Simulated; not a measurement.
**Al (P6_3/mmc): relaxation of cell and ions**

What cell does Al (P6_3/mmc) relax to? Wanted for Al (P6_3/mmc): a relaxation of cell and ions.

All numbers are computed with the Python package of the program. Level of theory: DFT r2SCAN+D4, plane waves, PAW.

### 1 The system

Symmetry: P6_3/mmc, No. 194, hexagonal system. Conventional cell: a = 2.827 Å, b = 2.827 Å, c = 9.186 Å, α = 90.00°, β = 90.00°, γ = 120.00°. Al (site symmetry -3m) is surrounded by 12 Al at 2.82 to 2.83 Å. Al (site symmetry -6m2) has 12 Al at 2.82 to 2.83 Å as nearest neighbours.

The script holds or builds the structure itself.

### 2 Script

The input, al.py:

```python
import json

import dft
from ase import Atoms
from ase.neighborlist import neighbor_list
import matplotlib.pyplot as plt
import numpy as np

def edges_and_angles(cell):
    cell = np.asarray(cell)
    a, b, c = np.linalg.norm(cell, axis=1)
    cosines = cell[1] @ cell[2] / (b * c), cell[0] @ cell[2] / (a * c), cell[0] @ cell[1] / (a * b)
    return (a, b, c, *np.degrees(np.arccos(cosines)))


def main() -> None:
    cell = (
        dft.Lattice.from_parameters(2.827077, 2.827077, 9.185993, alpha=90, beta=90, gamma=120)
        .space_group(194)
        .atom('Al', (0.0, 0.0, 0.0))
        .atom('Al', (1 / 3, 2 / 3, 0.25))
    )

    model = (
        cell.calculation()
        .functional('r2scan', dispersion='d4')
        .accuracy('medium')
        .kpoints(length=17)
        .occupations('fermi_dirac', width=0.2)
        .mixing('anderson')
        .scf(tolerance=1e-06, max_iterations=60, lower_state_search='light')
        .relax(force_tolerance=0.01, max_steps=100, max_displacement=0.1, pressure=10 * dft.kbar)
    )
    outcome = model.run(threads=1, backend='cpu', events_out='stream.ndjson')
    with open('stream.ndjson') as stream:
        events = [json.loads(line) for line in stream]
    steps = [e['data'] for e in events if e['event'] == 'relax_step']
    summary = outcome.report
    for s in steps:
        flag = '' if s['accepted'] else '  (rejected)'
        print('step %2d  E = %.5f eV  largest force component = %.4f eV/A%s' % (s['step'], s['lagrangian_ev'], s['allowed_force_max_ev_ang'], flag))

    first, last = steps[0], steps[-1]
    symbols = [site.symbol for site in outcome.lattice.sites]
    print(f'energy gained {first["lagrangian_ev"] - last["lagrangian_ev"]:.4f} eV in {len(steps) - 1} steps')
    for label, vectors in (('before', first['cell_ang']), ('after', outcome.lattice.cell_ang)):
        print(label, 'a b c (A) {:.4f} {:.4f} {:.4f}  angles {:.2f} {:.2f} {:.2f}'.format(*edges_and_angles(vectors)), f' V = {abs(np.linalg.det(vectors)):.3f} A^3')
    print('final stress xx yy zz (GPa, compression positive):', np.round(np.diag(summary['stress_gpa']), 3) + 0.0)

    fig, (top, bottom) = plt.subplots(2, 1, sharex=True, figsize=(4.5, 4))
    top.plot([s['lagrangian_ev'] - last['lagrangian_ev'] for s in steps], 'o-')
    top.set_ylabel('E - E(final) (eV)')
    bottom.semilogy([max(s['allowed_force_max_ev_ang'], 1e-6) for s in steps], 's-')
    bottom.set(xlabel='step', ylabel='largest force (eV/A)')
    fig.tight_layout()
    fig.savefig('relax.png', dpi=100)

    final = Atoms(symbols, positions=last['positions_ang'], cell=outcome.lattice.cell_ang, pbc=True)
    i, j, d = neighbor_list('ijd', final, 4.5)
    print('neighbours within 1.2 times the shortest distance of each atom (A)')
    for atom in range(len(final)):
        near = [m for m in np.argsort(d) if i[m] == atom]
        shell = [m for m in near if d[m] < 1.2 * d[near[0]]]
        print(f'{symbols[atom]}{atom} ({len(shell)}):', ', '.join(f'{symbols[j[m]]} {d[m]:.3f}' for m in shell))

    energy = summary['free_energy_ev']
    print('F of the Al cell: {:.6f} eV = {:.6f} Ry = {:.6f} Ha'.format(energy, energy / 13.605693, energy / 27.211386))
    print('Fermi level {:.4f} eV, {} k-points, {} symmetry operations'.format(summary['fermi_energy_ev'], summary['n_kpoints'], summary['n_symmetry_ops']))


if __name__ == '__main__':
    main()
```

### 3 Running it

Launch:

```
python al.py
```

What it wrote, shortened:

```text
DeckWarning: basis.ecutwfc = 500 eV, auto-derived from the records' recommended cutoffs: set by Al (their level for a meta-GGA)
DeckWarning: scf.convergence.dr2_threshold = 1e-6 eV is looser than this run's default, which is 1e-7 eV or tighter. The error in the forces grows as the threshold's square root, so leave the key out unless less accurate forces are enough
[...]
step  1  E = -2162.18382 eV  largest force component = 0.0000 eV/A
step  2  E = -2162.18050 eV  largest force component = 0.0000 eV/A
step  3  E = -2162.18226 eV  largest force component = 0.0000 eV/A
step  4  E = -2162.18224 eV  largest force component = 0.0000 eV/A
energy gained -0.0016 eV in 3 steps
before a b c (A) 2.8271 2.8271 9.1860  angles 90.00 90.00 120.00  V = 63.582 A^3
after a b c (A) 2.8197 2.8197 9.1232  angles 90.00 90.00 120.00  V = 62.818 A^3
final stress xx yy zz (GPa, compression positive): [1.015 1.015 0.972]
neighbours within 1.2 times the shortest distance of each atom (A)
Al0 (12): Al 2.802, Al 2.802, Al 2.802, Al 2.802, Al 2.802, Al 2.802, Al 2.820, Al 2.820, Al 2.820, Al 2.820, Al 2.820, Al 2.820
Al1 (12): Al 2.802, Al 2.802, Al 2.802, Al 2.802, Al 2.802, Al 2.802, Al 2.820, Al 2.820, Al 2.820, Al 2.820, Al 2.820, Al 2.820
Al2 (12): Al 2.802, Al 2.802, Al 2.802, Al 2.802, Al 2.802, Al 2.802, Al 2.820, Al 2.820, Al 2.820, Al 2.820, Al 2.820, Al 2.820
Al3 (12): Al 2.802, Al 2.802, Al 2.802, Al 2.802, Al 2.802, Al 2.802, Al 2.820, Al 2.820, Al 2.820, Al 2.820, Al 2.820, Al 2.820
F of the Al cell: -2162.182245 eV = -158.917465 Ry = -79.458733 Ha
Fermi level 8.4541 eV, 16 k-points, 24 symmetry operations
```

(Warnings from the package without file and line, shortened.)

It took 11 s on 1 thread of Arm Neoverse V1, shared host; peak memory 0.6 GiB.

### 4 What the engine kept of the run

The report of the run holds:

```csv
item,value
SCF cycles in all,14
k-points solved,16
plane waves,1593
bands,11
valence electrons,12
free energy (eV),-2162.18224
Fermi level (eV),8.454
"lowest empty less highest filled level on the mesh, by band count (eV)",-5.540
pressure (GPa; positive when compressed),1.00
```

### 5 The relaxation, step by step

Step by step:

| step | energy from step 1 (eV/cell) | largest force component (eV/Å) | pressure (GPa) | volume (Å³) |
| --- | --- | --- | --- | --- |
| 1 | 0.0000 | 0.0000 | -0.17 | 63.58 |
| 2 | 0.0033 | 0.0000 | 1.37 | 62.58 |
| 3 | 0.0016 | 0.0000 | 1.00 | 62.82 |
| 4 | 0.0016 | 0.0000 | 1.00 | 62.82 |

Step 1 is the start. Step 4 repeats the geometry before it on a plane-wave basis chosen anew for that cell, so its energy need not be comparable with the rows above.

«Before» is this run's own start.

|  | before | after | change |
| --- | --- | --- | --- |
| a (Å) | 2.827 | 2.820 | -0.3 % |
| b (Å) | 2.827 | 2.820 | -0.3 % |
| c (Å) | 9.186 | 9.123 | -0.7 % |
| volume (Å³/atom) | 15.90 | 15.70 | -1.2 % |
| shortest distance (Å) | 2.817 | 2.802 | -0.5 % |
| space group (0.01 Å) | P6_3/mmc | P6_3/mmc | same |

Forces and stress were held to the start's 24 operations: a distortion of lower symmetry was not tested.

Under a set pressure the enthalpy E + pV is minimised, so E itself may rise.

### 6 Again, from the shell

The engine's input of that run, saved to a file, gives the whole log.

The input, input.yaml:

```yaml
crystal:
  lattice: { a: 2.827077, b: 2.827077, c: 9.185993, alpha: 90.0, beta: 90.0, gamma: 120.0 }
  space_group: 194
  atoms:
    - { symbol: Al, position: [0.0, 0.0, 0.0] }
    - { symbol: Al, position: [0.3333333333333, 0.6666666666667, 0.25] }
accuracy: medium
kpoints:
  mp_grid: { grid: [7, 7, 2] }
hamiltonian:
  xc: r2scan
  dispersion: d4
scf:
  max_iter: 60
  convergence: { dr2_threshold: 1.0e-06 }
  lower_state_search: light
  mixing: { algorithm: anderson }
  occupations: { method: fermi_dirac, width: 0.2 }
relax:
  f_tol: 0.01
  max_steps: 100
  max_displacement: 0.1
  cell: { p_target: 1.0 }
```

Launch:

```
dft run input.yaml --threads 1 --pin off --max-ram 3072MiB --backend cpu --events-out ev --progress --plain --runs-dir out
```

What it wrote, shortened:

```text
Warning: scf.convergence.dr2_threshold = 1e-6 eV is looser than this run's default, which is 1e-7 eV or tighter. The error in the forces grows as the threshold's square root, so leave the key out unless less accurate forces are enough
Warning: relax.cell: scf.convergence.dr2_threshold = 1e-6 eV is looser than the 4e-10 eV advised for a relaxation that steers and ends on the stress (1e-10 eV for each atom of the cell: 4). What an SCF threshold leaves in a stress goes as its square root, and in the free energy as the [...]
Warning: RAYON_NUM_THREADS=1 ignored (pool sized by the plan → 1); use --threads N
[...]
crystal.space_group: 194 is read as P63/mmc: the typed cell holds Al4 (Al 2a, Al 2c). Least distances (Å): Al–Al 2.817
[...]
band count auto-derived: 11 (N_el = 12.0; filled up to band 6; 10 by the electrons, moments and atoms)
[...]
Pseudopotentials: kind: paw
Pseudopotential: Al, paw, valence charge 3, recommended cutoff 500 eV (meta_gga), Al.paw
Functional definition: r2SCAN
[...]
Crystal: 4 atoms, lattice volume = 63.582 Å³
[...]
E sigma→0 (E₀):  -2162.101414 eV
Entropy (-TS):   -0.161661 eV (-40.415 meV/atom)
Fermi energy:    8.454112 eV
[...]
--- Forces (eV/Å), atoms counted from 1 ---
  atom   1  Al     0.00000000    -0.00000000     0.00000000
  atom   2  Al     0.00000000    -0.00000000    -0.00000000
  atom   3  Al    -0.00000000    -0.00000000     0.00000000
  atom   4  Al    -0.00000000     0.00000000    -0.00000000
[...]
--- Stress (GPa, compression-positive) ---
        1.014782      -0.000000       0.000000
       -0.000000       1.014782      -0.000000
        0.000000      -0.000000       0.972166
  P = ⅓ Tr σ = 1.0006 GPa (10.006 kbar)
--- Relaxed structure (3 steps of the walk, 3 accepted, 1 SCFs on fresh bases) ---
  F+E_penalty+E_count = -2162.18224455 eV   max|allowed force component| = 2.891e-17 eV/Å   (the final SCF, on the basis selected at the relaxed cell)
  cell:  # Å, volume = 62.8180 Å³
    - [2.819703341197296, 5.887674874363979e-19, -9.10839886523375e-19]
    - [-1.4098516705986472, 2.441934724612719, -5.71070226658521e-19]
    - [5.580531881256114e-16, 9.67851276279773e-16, 9.12318926745771]
  atoms:
    - { symbol: Al, position: [-3.862356933877596e-34, 1.122590986062559e-34, -7.64383294099157e-37] }
    - { symbol: Al, position: [0.0, 0.0, 0.5] }
    - { symbol: Al, position: [0.33333333333333337, 0.6666666666666667, 0.25] }
    - { symbol: Al, position: [0.6666666666666666, 0.3333333333333334, 0.75] }
```

Run time: 9.2 s. Hardware: 1 thread of Arm Neoverse V1, shared host; peak memory 0.45 GiB.

Script and command line differ by 0.000 meV in the energy.

### 7 Summary of results

| quantity | value |
| --- | --- |
| free energy | -2162.1822 eV (-540.5456 eV/atom) |
| moves of the relaxation | 2 |
| last largest force component | 0.0000 eV/Å |
| relaxed conventional cell | a = 2.820 Å, b = 2.820 Å, c = 9.123 Å, α = 90.00°, β = 90.00°, γ = 120.00° |
| space group at the end | P6_3/mmc |

The volume shrank by 1.2 % over 2 moves under the 1 GPa asked, and the space group stayed P6_3/mmc. What to keep in mind:
- Forces vanish by symmetry, so the ions can't move, and the end may be a saddle.
- Part of the cell is held or a pressure is applied, so the end point needn't be the zero-pressure lattice.
- At a fixed pressure a relaxation lowers the enthalpy F + PV, while F alone can rise.
- The mesh is modest for a metal, so energies can be off by several to tens of meV an atom and pressures by half a GPa or more; differences at equal mesh fare better.
- Only differences from the Fermi energy are physical; the zero of the scale is a convention.
- Energies along a relaxation are free energies. Rows at an unchanged volume are solved on a plane-wave basis chosen afresh for that cell, so the energy jumps there and such rows are no steps of the walk.
- The smearing is wide enough that free energy and stress hold a thermal part of the electrons.
- Symmetry holds the cell in this phase, whether or not it is the stable one at this pressure.
- This isn't the structure that Al takes at ambient conditions. Whether this is the phase that is stable at ambient conditions was not tested.
